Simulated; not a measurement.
# ZrSe3: properties at the relaxed cell, part 3 of 4

Aim: for ZrSe3, compute bands, density of states and charges, compare with the cell as listed and measure the bulk modulus from energies at several volumes.

DFT PBE+D3(BJ), scalar-relativistic, plane waves, PAW. The steps go on from the part before.

## (9) Volume × 1.03

The input, input.yaml:

```yaml
crystal:
  lattice:
    - [5.3985668653, 0.0, 0.0123820798]
    - [0.0, 3.7551708054, 0.0]
    - [-1.2052150679, 0.0, 9.3552155167]
  atoms:
    - { symbol: Zr, position: [0.2851236964, 0.25, 0.6609618571] }
    - { symbol: Zr, position: [0.7148763036, 0.75, 0.3390381429] }
    - { symbol: Se, position: [0.7630483682, 0.25, 0.5561808958] }
    - { symbol: Se, position: [0.2369516318, 0.75, 0.4438191042] }
    - { symbol: Se, position: [0.4470737971, 0.25, 0.1705438123] }
    - { symbol: Se, position: [0.5529262029, 0.75, 0.8294561877] }
    - { symbol: Se, position: [0.89289182, 0.25, 0.1601242694] }
    - { symbol: Se, position: [0.10710818, 0.75, 0.8398757306] }
basis:
  ecutwfc: 420
kpoints:
  mp_grid: { grid: [8, 10, 4] }
hamiltonian:
  xc: pbe
  dispersion: d3bj
scf:
  occupations: { method: gaussian, width: 0.1 }
output:
  forces: true
  stress: true
  eigenvalues: true
relax:
  adjacent_minimum: "off"
  f_tol: 0.01
  max_steps: 30
  cell: { stress_tol: 0.1, fix: [volume] }
```

The run is started by

```console
dft run input.yaml --threads 2 --pin off --max-ram 5120MiB --backend cpu --events-out ev --progress --plain --runs-dir out
```

Output:

```text
Warning: RAYON_NUM_THREADS=2 ignored (pool sized by the plan → 2); use --threads N
Engine: dft, aarch64-unknown-linux-gnu
Pseudopotentials: kind: paw
Pseudopotential: Zr, paw, valence charge 12, recommended cutoff 420 eV (normal), Zr.paw
Pseudopotential: Se, paw, valence charge 16, recommended cutoff 420 eV (normal), Se.paw
Functional definition: PBE
  parameter kappa = 0.804
  parameter beta = 0.06672455060314922
  exchange = pbe_x(kappa = kappa, mu = beta*pi^2/3)
  correlation = pbe_c(beta = beta)
Crystal: 8 atoms, lattice volume = 189.710 Å³
Basis set: ecut = 420 eV, 3681 PW (Γ), exchange–correlation on 80×54×128 points (8 copies of the dense FFT grid, shifted against one another)
Bands: 72, of which v1, the nominal top of the filled ones, is band 60 counted from 1 (59 counted from 0)
Symmetry: 4 space group operations
Space group: P21/m (ITA 11), of the structure as read, at distance tolerance 5.7e-5 Å
k-points: 108 of 320
Non-local potential: Zr, projectors of the file, l = 0: 3, l = 1: 2, l = 2: 2, l = 3: 2
Non-local potential: Se, projectors of the file, l = 0: 2, l = 1: 2, l = 2: 3, l = 3: 1
PAW form: soft (Blöchl's): semilocal exchange-correlation on the pseudo side does not see the compensation charge
PAW one-centre angular grid: Zr, 590 points (default); XC on 64 Gauss nodes
PAW one-centre angular grid: Se, 590 points (default); XC on 64 Gauss nodes
Initial density: superposition of atomic densities (neutral atoms: chi_scale 0, normalization atom), corrected by the library's trained network
Initial wavefunctions: pseudopotential atomic-orbital guess
Functional: x = pbe(κ = 0.804, μ = 0.2195149727645171), c = pbe(β = 0.06672455060314922)
SCF iter   1: F=—  HF=-41193.827005 eV  |F-HF|=—  |Δ(HF+E_count)|=         —  Δρ=4.09e-3  dr2=7.58e-2  ethr=1.77e-3  ⟨swp⟩=5.6  Hψ=27863  notcnv=0  defer=3
preconditioner: auto → LDOS  [metal: Δε(μ)=0.008 eV  Ē_g=8.396 eV  σ=0.100 eV  W_gap=0.04  n_scr=56 (ndim 8)  ℏωp=17.9 eV  f_vac=0.039  D(μ)=0.79/eV (n_scr^D=2)  β→1.0]
SCF iter   2: F=—  HF=-41193.875899 eV  |F-HF|=—  |Δ(HF+E_count)|=   4.89e-2  Δρ=5.70e-3  dr2=3.51e-1  ethr=6.31e-5  ⟨swp⟩=2.0  Hψ=12620  notcnv=0  defer=556
SCF iter   3: F=—  HF=-41193.830313 eV  |F-HF|=—  |Δ(HF+E_count)|=   4.56e-2  Δρ=1.88e-3  dr2=2.56e-2  ethr=6.31e-5  ⟨swp⟩=2.0  Hψ=10984  notcnv=0  defer=556
SCF iter   4: F=—  HF=-41193.826058 eV  |F-HF|=—  |Δ(HF+E_count)|=   4.25e-3  Δρ=3.27e-4  dr2=5.53e-4  ethr=2.13e-5  ⟨swp⟩=2.0  Hψ=9010  notcnv=0  defer=542
SCF iter   5: F=—  HF=-41193.825982 eV  |F-HF|=—  |Δ(HF+E_count)|=   7.65e-5  Δρ=6.79e-5  dr2=5.94e-6  ethr=4.61e-7  ⟨swp⟩=2.0  Hψ=10165  notcnv=0  defer=542
SCF iter   6: F=—  HF=-41193.825978 eV  |F-HF|=—  |Δ(HF+E_count)|=   3.62e-6  Δρ=2.05e-5  dr2=7.61e-7  ethr=4.95e-9  ⟨swp⟩=2.0  Hψ=14264  notcnv=0  defer=433
SCF iter   7: F=-41193.825979 eV  HF=-41193.825979 eV  |F-HF|=6.50e-8  |Δ(HF+E_count)|=   6.40e-7  Δρ=6.38e-6  dr2=6.56e-8  ethr=8.33e-11  ⟨swp⟩=8.1  Hψ=34596  notcnv=0
SCF 1 converged in 7 iterations: F = -41193.825979 eV  dr2 = 6.56e-8
relax step   1: F+E_penalty+E_count = -41193.82597870 eV  Δ(F+E_penalty+E_count) = +0.000e0 eV  max|allowed force component| = 2.969e-1 eV/Å  Δτ_max = 0.0000 Å  P = -2.426 GPa  Ω = 189.710 Å³  fix = [volume]  reactions: volume -2.426 GPa  (7 SCF iters, dr2 threshold 1.00e-7 eV, accepted)
Basis set: ecut = 420 eV, 3699 PW (Γ), exchange–correlation on 80×54×128 points (8 copies of the dense FFT grid, shifted against one another)
Initial density: handed on by an earlier stage of this run
Initial wavefunctions: those handed on with the density
iter 1 solved again at ethr=2.72e-4 eV; its pass at ethr=3.10e-3 eV (dr2=3.26e-1 eV) is discarded
SCF iter   1: F=—  HF=-41193.810869 eV  |F-HF|=—  |Δ(HF+E_count)|=         —  Δρ=1.33e-2  dr2=3.28e-1  ethr=2.72e-4  ⟨swp⟩=1.0  Hψ=29040  notcnv=0
preconditioner: auto → Resta (q_TF=auto, 2.528 Å⁻¹)  ε∞=5.3  [insulator: Δε(μ)=0.195 eV  Ē_g=8.646 eV  σ=0.100 eV  W_gap=0.83  n_scr=54 (ndim 8)  ℏωp=17.9 eV  f_vac=0.105  D(μ)=0.20/eV (n_scr^D=0)  ε∞_Penn≈5.3]
SCF iter   2: F=—  HF=-41193.724816 eV  |F-HF|=—  |Δ(HF+E_count)|=   8.61e-2  Δρ=6.40e-3  dr2=7.25e-2  ethr=2.72e-4  ⟨swp⟩=2.0  Hψ=10685  notcnv=0
SCF iter   3: F=—  HF=-41193.707099 eV  |F-HF|=—  |Δ(HF+E_count)|=   1.77e-2  Δρ=1.32e-3  dr2=6.04e-3  ethr=6.04e-5  ⟨swp⟩=2.0  Hψ=14688  notcnv=0
SCF iter   4: F=—  HF=-41193.707194 eV  |F-HF|=—  |Δ(HF+E_count)|=   9.48e-5  Δρ=6.05e-4  dr2=1.01e-3  ethr=5.03e-6  ⟨swp⟩=2.0  Hψ=10221  notcnv=0
SCF iter   5: F=—  HF=-41193.707270 eV  |F-HF|=—  |Δ(HF+E_count)|=   7.64e-5  Δρ=1.99e-4  dr2=1.34e-4  ethr=8.41e-7  ⟨swp⟩=2.5  Hψ=13737  notcnv=0
SCF iter   6: F=—  HF=-41193.707343 eV  |F-HF|=—  |Δ(HF+E_count)|=   7.26e-5  Δρ=5.96e-5  dr2=1.37e-5  ethr=1.12e-7  ⟨swp⟩=2.0  Hψ=13909  notcnv=0
SCF iter   7: F=—  HF=-41193.707347 eV  |F-HF|=—  |Δ(HF+E_count)|=   4.38e-6  Δρ=2.04e-5  dr2=1.45e-6  ethr=1.14e-8  ⟨swp⟩=2.0  Hψ=14041  notcnv=0
SCF iter   8: F=-41193.707349 eV  HF=-41193.707349 eV  |F-HF|=7.67e-8  |Δ(HF+E_count)|=   1.18e-6  Δρ=6.69e-6  dr2=1.32e-7  ethr=6.67e-10  ⟨swp⟩=5.0  Hψ=31883  notcnv=0
SCF 2 converged in 8 iterations: F = -41193.707349 eV  dr2 = 1.32e-7
relax step   2: F+E_penalty+E_count = -41193.70734863 eV  Δ(F+E_penalty+E_count) = +1.186e-1 eV  max|allowed force component| = 5.985e-1 eV/Å  Δτ_max = 0.1942 Å  P = +2.148 GPa  Ω = 189.710 Å³  energy of the carried Pulay correction = +5.746e-18 eV  fix = [volume]  (8 SCF iters, dr2 threshold 8.00e-7 eV, rejected (line search))
Basis set: ecut = 420 eV, 3697 PW (Γ), exchange–correlation on 80×54×128 points (8 copies of the dense FFT grid, shifted against one another)
iter 1 solved again at ethr=1.41e-4 eV; its pass at ethr=3.10e-3 eV (dr2=1.69e-1 eV) is discarded
SCF iter   1: F=—  HF=-41193.905491 eV  |F-HF|=—  |Δ(HF+E_count)|=         —  Δρ=9.72e-3  dr2=1.72e-1  ethr=1.41e-4  ⟨swp⟩=1.0  Hψ=28489  notcnv=0
preconditioner: auto → LDOS  [metal: Δε(μ)=0.020 eV  Ē_g=8.558 eV  σ=0.100 eV  W_gap=0.11  n_scr=56 (ndim 8)  ℏωp=17.9 eV  f_vac=0.054  D(μ)=0.92/eV (n_scr^D=2)  β→1.0]
SCF iter   2: F=—  HF=-41193.918061 eV  |F-HF|=—  |Δ(HF+E_count)|=   1.26e-2  Δρ=6.93e-3  dr2=2.02e-1  ethr=1.41e-4  ⟨swp⟩=2.8  Hψ=15615  notcnv=0
SCF iter   3: F=—  HF=-41193.852462 eV  |F-HF|=—  |Δ(HF+E_count)|=   6.56e-2  Δρ=1.00e-3  dr2=7.10e-3  ethr=1.41e-4  ⟨swp⟩=2.1  Hψ=11630  notcnv=0
SCF iter   4: F=—  HF=-41193.852410 eV  |F-HF|=—  |Δ(HF+E_count)|=   5.21e-5  Δρ=9.39e-4  dr2=5.99e-3  ethr=5.92e-6  ⟨swp⟩=2.0  Hψ=9512  notcnv=0
SCF iter   5: F=—  HF=-41193.851623 eV  |F-HF|=—  |Δ(HF+E_count)|=   7.87e-4  Δρ=2.91e-4  dr2=5.47e-4  ethr=4.99e-6  ⟨swp⟩=1.0  Hψ=7779  notcnv=0
SCF iter   6: F=—  HF=-41193.851583 eV  |F-HF|=—  |Δ(HF+E_count)|=   3.94e-5  Δρ=9.66e-5  dr2=5.05e-5  ethr=4.56e-7  ⟨swp⟩=2.0  Hψ=8391  notcnv=0
SCF iter   7: F=—  HF=-41193.851637 eV  |F-HF|=—  |Δ(HF+E_count)|=   5.34e-5  Δρ=1.61e-5  dr2=6.77e-7  ethr=4.21e-8  ⟨swp⟩=2.0  Hψ=9506  notcnv=0
SCF iter   8: F=—  HF=-41193.851637 eV  |F-HF|=—  |Δ(HF+E_count)|=   1.71e-7  Δρ=5.32e-6  dr2=5.94e-8  ethr=5.64e-10  ⟨swp⟩=2.0  Hψ=11524  notcnv=0
SCF iter   9: F=—  HF=-41193.851637 eV  |F-HF|=—  |Δ(HF+E_count)|=   4.18e-8  Δρ=2.08e-6  dr2=1.02e-8  ethr=4.95e-11  ⟨swp⟩=2.0  Hψ=10309  notcnv=0
SCF iter  10: F=—  HF=-41193.851637 eV  |F-HF|=—  |Δ(HF+E_count)|=   6.90e-9  Δρ=6.88e-7  dr2=5.27e-10  ethr=8.48e-12  ⟨swp⟩=2.0  Hψ=10072  notcnv=0
SCF iter  11: F=-41193.851637 eV  HF=-41193.851637 eV  |F-HF|=0.00e0  |Δ(HF+E_count)|=   1.09e-9  Δρ=1.89e-7  dr2=6.66e-11  ethr=1.00e-12  ⟨swp⟩=4.0  Hψ=25612  notcnv=0
SCF 3 converged in 11 iterations: F = -41193.851637 eV  dr2 = 6.66e-11
relax step   3: F+E_penalty+E_count = -41193.85163695 eV  Δ(F+E_penalty+E_count) = -2.566e-2 eV  max|allowed force component| = 7.467e-2 eV/Å  Δτ_max = 0.0535 Å  P = -0.979 GPa  Ω = 189.710 Å³  energy of the carried Pulay correction = -2.873e-18 eV  fix = [volume]  reactions: volume -0.979 GPa  (11 SCF iters, accepted)
[... 10 lines left out ...]
relax step   4: F+E_penalty+E_count = -41193.85376348 eV  Δ(F+E_penalty+E_count) = -2.127e-3 eV  max|allowed force component| = 2.004e-2 eV/Å  Δτ_max = 0.0137 Å  P = -0.827 GPa  Ω = 189.710 Å³  fix = [volume]  reactions: volume -0.827 GPa  (6 SCF iters, dr2 threshold 3.48e-7 eV, accepted)
Basis set: ecut = 420 eV, 3693 PW (Γ), exchange–correlation on 80×54×128 points (8 copies of the dense FFT grid, shifted against one another)
iter 1 solved again at ethr=3.15e-7 eV; its pass at ethr=3.10e-3 eV (dr2=3.78e-4 eV) is discarded
SCF iter   1: F=—  HF=-41193.853959 eV  |F-HF|=—  |Δ(HF+E_count)|=         —  Δρ=4.59e-4  dr2=3.62e-4  ethr=3.15e-7  ⟨swp⟩=2.0  Hψ=26862  notcnv=0
preconditioner: auto → Resta (q_TF=auto, 2.528 Å⁻¹)  ε∞=5.4  [insulator: Δε(μ)=0.104 eV  Ē_g=8.534 eV  σ=0.100 eV  W_gap=0.53  n_scr=56 (ndim 8)  ℏωp=17.9 eV  f_vac=0.056  D(μ)=0.47/eV (n_scr^D=0)  ε∞_Penn≈5.4]
SCF iter   2: F=—  HF=-41193.853879 eV  |F-HF|=—  |Δ(HF+E_count)|=   7.93e-5  Δρ=2.33e-4  dr2=8.19e-5  ethr=3.02e-7  ⟨swp⟩=2.1  Hψ=8674  notcnv=0
preconditioner: auto → LDOS  [insulator: Δε(μ)=0.103 eV  Ē_g=8.534 eV  σ=0.100 eV  W_gap=0.52  n_scr=56 (ndim 8)  ℏωp=17.9 eV  f_vac=0.056  D(μ)=0.47/eV (n_scr^D=2)  ε∞_Penn≈5.4  β→1.0]
SCF iter   3: F=—  HF=-41193.853911 eV  |F-HF|=—  |Δ(HF+E_count)|=   3.18e-5  Δρ=8.11e-5  dr2=3.15e-5  ethr=6.82e-8  ⟨swp⟩=2.0  Hψ=13494  notcnv=0
SCF iter   4: F=—  HF=-41193.853903 eV  |F-HF|=—  |Δ(HF+E_count)|=   8.36e-6  Δρ=4.08e-5  dr2=1.11e-5  ethr=2.63e-8  ⟨swp⟩=3.0  Hψ=14407  notcnv=0
SCF iter   5: F=—  HF=-41193.853900 eV  |F-HF|=—  |Δ(HF+E_count)|=   2.30e-6  Δρ=1.09e-5  dr2=9.61e-7  ethr=9.28e-9  ⟨swp⟩=2.0  Hψ=9392  notcnv=0
SCF iter   6: F=—  HF=-41193.853900 eV  |F-HF|=—  |Δ(HF+E_count)|=   1.11e-7  Δρ=3.88e-6  dr2=3.69e-8  ethr=8.01e-10  ⟨swp⟩=2.0  Hψ=9350  notcnv=0
SCF iter   7: F=-41193.853900 eV  HF=-41193.853900 eV  |F-HF|=1.03e-9  |Δ(HF+E_count)|=   1.43e-9  Δρ=1.13e-6  dr2=2.59e-9  ethr=2.09e-11  ⟨swp⟩=4.0  Hψ=26528  notcnv=0
SCF 5 converged in 7 iterations: F = -41193.853900 eV  dr2 = 2.59e-9
relax step   5: F+E_penalty+E_count = -41193.85390030 eV  Δ(F+E_penalty+E_count) = -1.368e-4 eV  max|allowed force component| = 2.072e-2 eV/Å  Δτ_max = 0.0061 Å  P = -0.838 GPa  Ω = 189.710 Å³  energy of the carried Pulay correction = +5.746e-18 eV  fix = [volume]  reactions: volume -0.838 GPa  (7 SCF iters, dr2 threshold 2.51e-8 eV, accepted)
iter 1 solved again at ethr=3.01e-8 eV; its pass at ethr=3.10e-3 eV (dr2=3.61e-5 eV) is discarded
SCF iter   1: F=—  HF=-41193.853928 eV  |F-HF|=—  |Δ(HF+E_count)|=         —  Δρ=1.15e-4  dr2=3.86e-5  ethr=3.01e-8  ⟨swp⟩=2.0  Hψ=26753  notcnv=0
preconditioner: auto → LDOS  [metal: Δε(μ)=0.095 eV  Ē_g=8.535 eV  σ=0.100 eV  W_gap=0.49  n_scr=56 (ndim 8)  ℏωp=17.9 eV  f_vac=0.056  D(μ)=0.50/eV (n_scr^D=2)  β→1.0]
SCF iter   2: F=—  HF=-41193.853977 eV  |F-HF|=—  |Δ(HF+E_count)|=   4.86e-5  Δρ=1.01e-4  dr2=1.07e-4  ethr=3.01e-8  ⟨swp⟩=2.0  Hψ=10810  notcnv=0
SCF iter   3: F=—  HF=-41193.853963 eV  |F-HF|=—  |Δ(HF+E_count)|=   1.37e-5  Δρ=5.48e-5  dr2=3.21e-5  ethr=3.01e-8  ⟨swp⟩=2.0  Hψ=10790  notcnv=0
SCF iter   4: F=—  HF=-41193.853959 eV  |F-HF|=—  |Δ(HF+E_count)|=   4.35e-6  Δρ=1.19e-5  dr2=8.56e-7  ethr=2.68e-8  ⟨swp⟩=2.0  Hψ=9293  notcnv=0
SCF iter   5: F=—  HF=-41193.853959 eV  |F-HF|=—  |Δ(HF+E_count)|=   6.21e-8  Δρ=3.27e-6  dr2=3.38e-8  ethr=7.13e-10  ⟨swp⟩=2.0  Hψ=10236  notcnv=0
```

It took 4.5 min on 2 threads of Arm Neoverse V1, shared host.

Time ran out before the run ended; nothing from it is used below.

(Part 3 of 4 ends here.)
